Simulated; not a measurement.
# SiAsH3 (triplet): one geometry, many settings at a displaced geometry (v2)

What do other methods and options give for SiAsH3 (triplet) at this geometry, and how long do they take?

Program: an electronic-structure code, Gaussian basis. Level of theory: the settings change from run to run. These are calculated values, not measurements.

23 further runs of the same task are left out: 2 for a known fault of the program, 13 that didn't finish, 8 set aside as unsound or not needed.

### Step 1. What is computed

The geometry is a PBE0/def2-TZVP stationary point (not a proven minimum) with its atoms shifted at random (size 0.100 Å). No spin-orbit coupling is included. The filled d shell of As may be among the frozen orbitals whatever the setting's name suggests; the logs give the count.

5 atoms, charge 0, spin multiplicity 3.

Atoms are counted from 1 here; the program's logs count them from 0.

Bond lengths: Si1–As2 2.192 Å, Si1–H3 1.500 Å, Si1–H4 1.546 Å, Si1–H5 1.640 Å. Angles: As2–Si1–H3 113.5°, As2–Si1–H4 109.6°, As2–Si1–H5 112.8°, H3–Si1–H4 108.8°, H3–Si1–H5 107.0°, H4–Si1–H5 104.7°.

### Step 2. CISD/6-31G

in.yaml

```yaml
crystal:
  periodic: [false, false, false]
  atoms:
    - {symbol: Si, position_ang: [-1.532125, -0.015517, -0.003530]}
    - {symbol: As, position_ang: [0.659701, 0.009304, 0.002170]}
    - {symbol: H, position_ang: [-2.145785, 1.353101, 0.003263]}
    - {symbol: H, position_ang: [-2.045030, -0.798358, 1.227572]}
    - {symbol: H, position_ang: [-2.154163, -0.813914, -1.293768]}
basis:
  gaussian: {orbitals: 6-31G}
magnetization: {spin_polarized: false, initial_magnetization: 2}
correlation: {active_space: {ras: {orbitals: [10, 2, 22], electrons: 22, max_holes: 2, max_particles: 2}, fixed_orbitals: true}}
scf: {lower_state_search: light}
```

On the command line:

```bash
$ dft run in.yaml --threads 1 --pin off --events-out ev --progress --plain --max-ram 2393MiB
```

The log of the run:

```text
Functional definition: HF
  name "HF"
  cite "Fock, Z. Phys. 61, 126 (1930) doi:10.1007/BF01340294"
  parent pbe
  exchange = exact_x
  correlation = 0
486 factors; integrals over basis functions are off by at most 2.4e-4 eV
mean field evaluation 1: about -68692.5470 eV, gradient 8.4e0 eV
mean field evaluation 2: about -68692.6231 eV, gradient 8.6e0 eV
mean field evaluation 4: about -68693.3969 eV, gradient 7.5e-1 eV
mean field evaluation 8: about -68693.4007 eV, gradient 2.2e-2 eV
mean field -68693.40068127 eV, -2524.4359129772 hartree, gradient 1.4e-6 eV, S^2 2.000000; 0 other end points of the search recorded, 0 dependent functions left out
reference -68693.40068127 eV, -2524.4359129772 hartree; 26, 24 occupied and 22, 24 virtual orbitals, 486 factors
state -68699.70703051 eV, -2524.6676670375 hartree
Total energy: -68699.70703051 eV, -2524.6676670375 hartree
```

It took 8.5 s on 1 thread of Arm Neoverse V2, shared host.

From the report: 410,796 determinants.

### Step 3. MP2 on UHF/cc-pVDZ

in.yaml

```yaml
crystal:
  periodic: [false, false, false]
  atoms:
    - {symbol: Si, position_ang: [-1.532125, -0.015517, -0.003530]}
    - {symbol: As, position_ang: [0.659701, 0.009304, 0.002170]}
    - {symbol: H, position_ang: [-2.145785, 1.353101, 0.003263]}
    - {symbol: H, position_ang: [-2.045030, -0.798358, 1.227572]}
    - {symbol: H, position_ang: [-2.154163, -0.813914, -1.293768]}
basis:
  gaussian: {orbitals: cc-pVDZ}
magnetization: {spin_polarized: true, initial_magnetization: 2}
correlation: {method: mp2, electrons: valence}
accuracy: high
scf: {lower_state_search: off}
output: {forces: true}
```

Same command.

The log of the run:

```text
Functional definition: HF
  name "HF"
  cite "Fock, Z. Phys. 61, 126 (1930) doi:10.1007/BF01340294"
  parent pbe
  exchange = exact_x
  correlation = 0
these checks for a lower state are left out or cut short: starts, cluster_reference, orbital_swaps, neighbouring_geometries, increment
1290 factors; integrals over basis functions are off by at most 4.5e-9 eV
mean field evaluation 1: about -68702.8946 eV, gradient 8.0e0 eV
mean field evaluation 2: about -68702.9068 eV, gradient 8.0e0 eV
mean field evaluation 4: about -68703.9492 eV, gradient 6.9e-1 eV
mean field evaluation 8: about -68703.9581 eV, gradient 1.9e-3 eV
mean field -68703.95812679 eV, -2524.8238919441 hartree, gradient 3.1e-8 eV, S^2 2.015899; 0 other end points of the search recorded, 0 dependent functions left out
14 core orbitals not correlated: weight in the atoms' cores, before any rotation towards them, 1.000 or more for the frozen orbitals, at most 0.000 for the correlated occupied ones
reference -68703.95812679 eV, -2524.8238919441 hartree; 12, 10 occupied and 34, 36 virtual orbitals, 1290 factors
second order -5.13343304 eV of doubles, -0.00000000 eV of singles
the calculation of the forces begins
Total energy: -68709.09155983 eV, -2525.0125421289 hartree
Atom 0 at    -1.532125    -0.015517    -0.003530 Å, force    -4.018067    -1.414420    -0.796559 eV/Å
Atom 1 at     0.659701     0.009304     0.002170 Å, force     2.856785     0.060878    -0.051465 eV/Å
Atom 2 at    -2.145785     1.353101     0.003263 Å, force     0.091509    -0.145401     0.019922 eV/Å
Atom 3 at    -2.045030    -0.798358     1.227572 Å, force     0.258632     0.511367    -0.651691 eV/Å
Atom 4 at    -2.154163    -0.813914    -1.293768 Å, force     0.811141     0.987576     1.479792 eV/Å
Dipole moment:     0.003391     0.044042     0.017848 e Å
Checks for a lower state left out: starts, cluster_reference, orbital_swaps, neighbouring_geometries, increment
```

Wall time 6 s (1 thread of Arm Neoverse V2, shared host).

From the report: ⟨S²⟩ of the determinant 2.016 (pure triplet: 2.00).

### Step 4. CCSD(T) on UHF/cc-pVDZ

Changes to in.yaml since step 3:

```diff
@@ -9,7 +9,4 @@
 basis:
-  gaussian: {orbitals: cc-pVDZ}
+  gaussian: {orbitals: cc-pVDZ, point_charges: [{charge: -1.00, position_ang: [3.782, -0.898, -0.223]}]}
 magnetization: {spin_polarized: true, initial_magnetization: 2}
-correlation: {method: mp2, electrons: valence}
-accuracy: high
-scf: {lower_state_search: off}
-output: {forces: true}
+correlation: {method: ccsd_t, electrons: outside_noble_gas}
```

The command is unchanged.

The log of the run:

```text
Functional definition: HF
  name "HF"
  cite "Fock, Z. Phys. 61, 126 (1930) doi:10.1007/BF01340294"
  parent pbe
  exchange = exact_x
  correlation = 0
640 factors; integrals over basis functions are off by at most 1.1e-3 eV
mean field evaluation 1: about -68702.9928 eV, gradient 8.5e0 eV
mean field evaluation 2: about -68702.9954 eV, gradient 8.5e0 eV
mean field evaluation 4: about -68704.0907 eV, gradient 1.1e0 eV
mean field evaluation 8: about -68704.1115 eV, gradient 6.7e-3 eV
mean field evaluation 16: about -68704.1055 eV, gradient 3.1e-1 eV
mean field evaluation 32: about -68701.5797 eV, gradient 2.9e0 eV
mean field evaluation 64: about -68701.7720 eV, gradient 1.7e-3 eV
mean field -68704.11145066 eV, -2524.8295264924 hartree, gradient 1.1e-6 eV, S^2 2.014532; 2 other end points of the search recorded, 0 dependent functions left out
determinant -68704.11145066 eV, -2524.8295264924 hartree, with singles and doubles -68709.92708733 eV, -2525.0432471979 hartree
determinant -68701.77203240 eV, -2524.7435544571 hartree, with singles and doubles -68707.59164908 eV, -2524.9574214253 hartree
determinant -68701.73265086 eV, -2524.7421072120 hartree, with singles and doubles -68707.55188437 eV, -2524.9559600991 hartree
19 core orbitals not correlated: weight in the atoms' cores, before any rotation towards them, 1.000 or more for the frozen orbitals, at most 0.000 for the correlated occupied ones
reference -68704.11145066 eV, -2524.8295264924 hartree; 7, 5 occupied and 34, 36 virtual orbitals, 640 factors
second order -4.71147171 eV of doubles, -0.00000000 eV of singles
cycle   1  -5.81571073 eV  change   -7.4e-5 eV  update   5.6e-4
cycle   2  -5.81578780 eV  change   -7.7e-5 eV  update   4.2e-4
cycle   3  -5.81576966 eV  change    1.8e-5 eV  update   2.0e-4
cycle   4  -5.81575426 eV  change    1.5e-5 eV  update   1.1e-4
cycle   5  -5.81584227 eV  change   -8.8e-5 eV  update   4.3e-5
cycle   6  -5.81583888 eV  change    3.4e-6 eV  update   1.7e-5
cycle   7  -5.81581499 eV  change    2.4e-5 eV  update   5.6e-6
cycle   8  -5.81581027 eV  change    4.7e-6 eV  update   1.3e-6
perturbative correction -0.14687928 eV, -0.0053977140 hartree
Total energy: -68710.07414021 eV, -2525.0486512919 hartree
```

Wall time 4.3 s (1 thread of Arm Neoverse V2, shared host).

From the report: ⟨S²⟩ of the determinant 2.015 (pure triplet: 2.00); correlation -5.9627 eV; T1 0.015; largest double amplitude 0.04.

### Step 5. CCSD(T)/def2-mTZVP

Changes to in.yaml since step 4:

```diff
@@ -9,4 +9,6 @@
 basis:
-  gaussian: {orbitals: cc-pVDZ, point_charges: [{charge: -1.00, position_ang: [3.782, -0.898, -0.223]}]}
+  gaussian: {orbitals: def2-mTZVP}
 magnetization: {spin_polarized: true, initial_magnetization: 2}
-correlation: {method: ccsd_t, electrons: outside_noble_gas}
+hamiltonian: {xc: {name: r2SCAN}}
+correlation: {method: ccsd_t, electrons: outside_noble_gas, diis_vectors: 4}
+output: {forces: true}
```

Same command.

The log of the run:

```text
Functional definition: r2SCAN
  name "r2SCAN"
  cite "Furness, Kaplan, Ning, Perdew & Sun, J. Phys. Chem. Lett. 11, 8208 (2020) doi:10.1021/acs.jpclett.0c02405"
  cite "Furness, Kaplan, Ning, Perdew & Sun, J. Phys. Chem. Lett. 11, 9248 (2020) doi:10.1021/acs.jpclett.0c03077"
  parent r2scan
  parameter k0 = 0.174
  parameter k1 = 0.065
  parameter a1 = 4.9479
  exchange = r2scan_x(k0 = k0, k1 = k1, a1 = a1)
  correlation = r2scan_c
665 factors; integrals over basis functions are off by at most 9.6e-4 eV
mean field evaluation 1: about -68764.4383 eV, gradient 1.1e1 eV
mean field evaluation 2: about -68764.4347 eV, gradient 1.1e1 eV
mean field evaluation 4: about -68765.1699 eV, gradient 2.1e0 eV
mean field evaluation 8: about -68765.1884 eV, gradient 3.4e-2 eV
mean field evaluation 16: about -68765.1884 eV, gradient 4.4e-5 eV
mean field -68765.18840125 eV, -2527.0740630271 hartree, gradient 3.2e-6 eV, S^2 2.008331; 0 other end points of the search recorded, 0 dependent functions left out
19 core orbitals not correlated: weight in the atoms' cores, before any rotation towards them, 0.999 or more for the frozen orbitals, at most 0.000 for the correlated occupied ones
reference -68703.98799780 eV, -2524.8249896835 hartree; 7, 5 occupied and 41, 43 virtual orbitals, 665 factors
second order -4.39202733 eV of doubles, -0.27318713 eV of singles
cycle   1  -5.17598884 eV  change   -5.2e-1 eV  update   6.4e-2
cycle   2  -5.39152859 eV  change   -2.2e-1 eV  update   2.2e-2
cycle   3  -5.42935681 eV  change   -3.8e-2 eV  update   7.1e-3
cycle   4  -5.43113194 eV  change   -1.8e-3 eV  update   2.4e-3
cycle   5  -5.43086767 eV  change    2.6e-4 eV  update   8.1e-4
cycle   6  -5.43084697 eV  change    2.1e-5 eV  update   2.9e-4
cycle   7  -5.43093181 eV  change   -8.5e-5 eV  update   1.1e-4
cycle   8  -5.43098078 eV  change   -4.9e-5 eV  update   4.4e-5
cycle   9  -5.43100656 eV  change   -2.6e-5 eV  update   1.9e-5
cycle  10  -5.43099749 eV  change    9.1e-6 eV  update   8.6e-6
cycle  11  -5.43099578 eV  change    1.7e-6 eV  update   5.2e-6
cycle  12  -5.43099455 eV  change    1.2e-6 eV  update   2.5e-6
cycle  13  -5.43099471 eV  change   -1.6e-7 eV  update   1.2e-6
perturbative correction -0.16114390 eV, -0.0059219291 hartree
the calculation of the forces begins
Total energy: -68709.58013642 eV, -2525.0304969871 hartree
Atom 0 at    -1.532125    -0.015517    -0.003530 Å, force    -3.764969    -1.303911    -0.705511 eV/Å
Atom 1 at     0.659701     0.009304     0.002170 Å, force     2.722358     0.063684    -0.048980 eV/Å
Atom 2 at    -2.145785     1.353101     0.003263 Å, force     0.082723    -0.114420     0.018124 eV/Å
Atom 3 at    -2.045030    -0.798358     1.227572 Å, force     0.230787     0.465938    -0.586335 eV/Å
Atom 4 at    -2.154163    -0.813914    -1.293768 Å, force     0.729102     0.888710     1.322701 eV/Å
Dipole moment:    -0.036381     0.042643     0.015623 e Å
```

Run time: 17 s. Hardware: 1 thread of Arm Neoverse V2, shared host.

From the report: ⟨S²⟩ of the determinant 2.008 (pure triplet: 2.00); correlation -5.5921 eV; T1 0.018; largest double amplitude 0.03. The orbitals are Kohn-Sham ones, so correlation energy and T1 don't compare with those on Hartree-Fock orbitals.

### Step 6. CCSD(T)/cc-pVDZ

Changes to in.yaml since step 5:

```diff
@@ -9,6 +9,7 @@
 basis:
-  gaussian: {orbitals: def2-mTZVP}
+  gaussian: {orbitals: cc-pVDZ}
 magnetization: {spin_polarized: true, initial_magnetization: 2}
-hamiltonian: {xc: {name: r2SCAN}}
-correlation: {method: ccsd_t, electrons: outside_noble_gas, diis_vectors: 4}
-output: {forces: true}
+hamiltonian: {xc: {name: B3LYP}}
+correlation: {method: ccsd_t, electrons: outside_noble_gas}
+accuracy: high
+scf: {lower_state_search: off}
```

Launched as before.

The log of the run:

```text
Functional definition: B3LYP
  name "B3LYP"
  cite "Stephens, Devlin, Chabalowski & Frisch, J. Phys. Chem. 98, 11623 (1994) doi:10.1021/j100096a001"
  cite "Becke, Phys. Rev. A 38, 3098 (1988) doi:10.1103/PhysRevA.38.3098"
  cite "Lee, Yang & Parr, Phys. Rev. B 37, 785 (1988) doi:10.1103/PhysRevB.37.785"
  cite "Vosko, Wilk & Nusair, Can. J. Phys. 58, 1200 (1980) doi:10.1139/p80-159"
  parameter a0 = 0.2
  parameter ax = 0.72
  parameter ac = 0.81
  exchange = (1 - a0 - ax)*slater_x + ax*b88_x + a0*exact_x
  correlation = (1 - ac)*vwn_rpa_c + ac*lyp_c
these checks for a lower state are left out or cut short: stability, starts, cluster_reference, orbital_swaps, neighbouring_geometries, increment
1290 factors; integrals over basis functions are off by at most 4.5e-9 eV
mean field evaluation 1: about -68766.5783 eV, gradient 6.9e0 eV
mean field evaluation 2: about -68766.6454 eV, gradient 6.8e0 eV
mean field evaluation 4: about -68767.1058 eV, gradient 1.1e0 eV
mean field evaluation 8: about -68767.1164 eV, gradient 9.1e-3 eV
mean field evaluation 16: about -68767.1164 eV, gradient 1.2e-5 eV
mean field -68767.11637507 eV, -2527.1449147580 hartree, gradient 1.9e-8 eV, S^2 2.004033; 0 other end points of the search recorded, 0 dependent functions left out
19 core orbitals not correlated: weight in the atoms' cores, before any rotation towards them, 1.000 or more for the frozen orbitals, at most 0.000 for the correlated occupied ones
reference -68703.42795791 eV, -2524.8044085970 hartree; 7, 5 occupied and 34, 36 virtual orbitals, 1290 factors
second order -4.95234609 eV of doubles, -0.23845950 eV of singles
cycle   1  -5.83697620 eV  change   -6.5e-1 eV  update   6.3e-2
cycle   2  -6.05342627 eV  change   -2.2e-1 eV  update   2.0e-2
cycle   3  -6.08607508 eV  change   -3.3e-2 eV  update   6.1e-3
cycle   4  -6.08745450 eV  change   -1.4e-3 eV  update   2.2e-3
cycle   5  -6.08721743 eV  change    2.4e-4 eV  update   6.9e-4
cycle   6  -6.08725436 eV  change   -3.7e-5 eV  update   2.6e-4
cycle   7  -6.08731346 eV  change   -5.9e-5 eV  update   8.9e-5
cycle   8  -6.08733519 eV  change   -2.2e-5 eV  update   3.3e-5
cycle   9  -6.08733352 eV  change    1.7e-6 eV  update   1.4e-5
cycle  10  -6.08733460 eV  change   -1.1e-6 eV  update   6.8e-6
cycle  11  -6.08733528 eV  change   -6.9e-7 eV  update   3.8e-6
cycle  12  -6.08733481 eV  change    4.7e-7 eV  update   1.8e-6
cycle  13  -6.08733396 eV  change    8.5e-7 eV  update   7.7e-7
cycle  14  -6.08733374 eV  change    2.2e-7 eV  update   2.9e-7
cycle  15  -6.08733374 eV  change   -7.0e-9 eV  update   1.1e-7
cycle  16  -6.08733380 eV  change   -5.7e-8 eV  update   4.8e-8
cycle  17  -6.08733378 eV  change    1.8e-8 eV  update   2.7e-8
cycle  18  -6.08733378 eV  change   -2.0e-9 eV  update   1.7e-8
cycle  19  -6.08733387 eV  change   -9.1e-8 eV  update   7.8e-8
cycle  20  -6.08733389 eV  change   -1.6e-8 eV  update   2.2e-8
cycle  21  -6.08733389 eV  change   -3.6e-9 eV  update   5.5e-9
cycle  22  -6.08733389 eV  change  -6.2e-10 eV  update   1.9e-9
cycle  23  -6.08733389 eV  change  -3.8e-10 eV  update  6.6e-10
perturbative correction -0.15695468 eV, -0.0057679780 hartree
Total energy: -68709.67224648 eV, -2525.0338819694 hartree
Checks for a lower state left out: stability, starts, cluster_reference, orbital_swaps, neighbouring_geometries, increment
```

Wall time 8.5 s (1 thread of Arm Neoverse V2, shared host).

From the report: ⟨S²⟩ of the determinant 2.004 (pure triplet: 2.00); correlation -6.2443 eV; T1 0.018; largest double amplitude 0.04. The orbitals are Kohn-Sham ones, so correlation energy and T1 don't compare with those on Hartree-Fock orbitals.

### Step 7. All runs side by side

Where basis and cores are those of an earlier UCCSDT(Q)/cc-pVDZ run (-68709.9021 eV), and the state is the same kind, the miss against it is given.

| level | correlated | functions | energy (eV) | from UCCSDT(Q) (meV) | time |
| --- | --- | --- | --- | --- | --- |
| CISD/6-31G | valence | 48 | -68699.7070 |  | 8.5 s |
| MP2 on UHF/cc-pVDZ | valence | 60 | -68709.0916 |  | 6 s |
| CCSD(T) on UHF/cc-pVDZ (beside a point charge) | outside noble gas | 60 | -68710.0741 |  | 4.3 s |
| CCSD(T)/def2-mTZVP (on r2SCAN orbitals) | outside noble gas | 67 | -68709.5801 |  | 17 s |
| CCSD(T)/cc-pVDZ (on B3LYP orbitals) | outside noble gas | 60 | -68709.6722 | 229.8 | 8.5 s |

### Step 8. What came out

```
quantity                                                  value
    runs                                                      5
quickest  CCSD(T) on UHF/cc-pVDZ (beside a point charge), 4.3 s
 slowest          CCSD(T)/def2-mTZVP (on r2SCAN orbitals), 17 s
```

In words: Total energies in different bases, with other cores or another treatment of relativity can't be set against each other. CCSD(T)/def2-mTZVP (on r2SCAN orbitals) took 4 times as long as CCSD(T) on UHF/cc-pVDZ (beside a point charge); the jobs differ in more than the method. Cores frozen from Kohn-Sham orbitals shift the total energy.
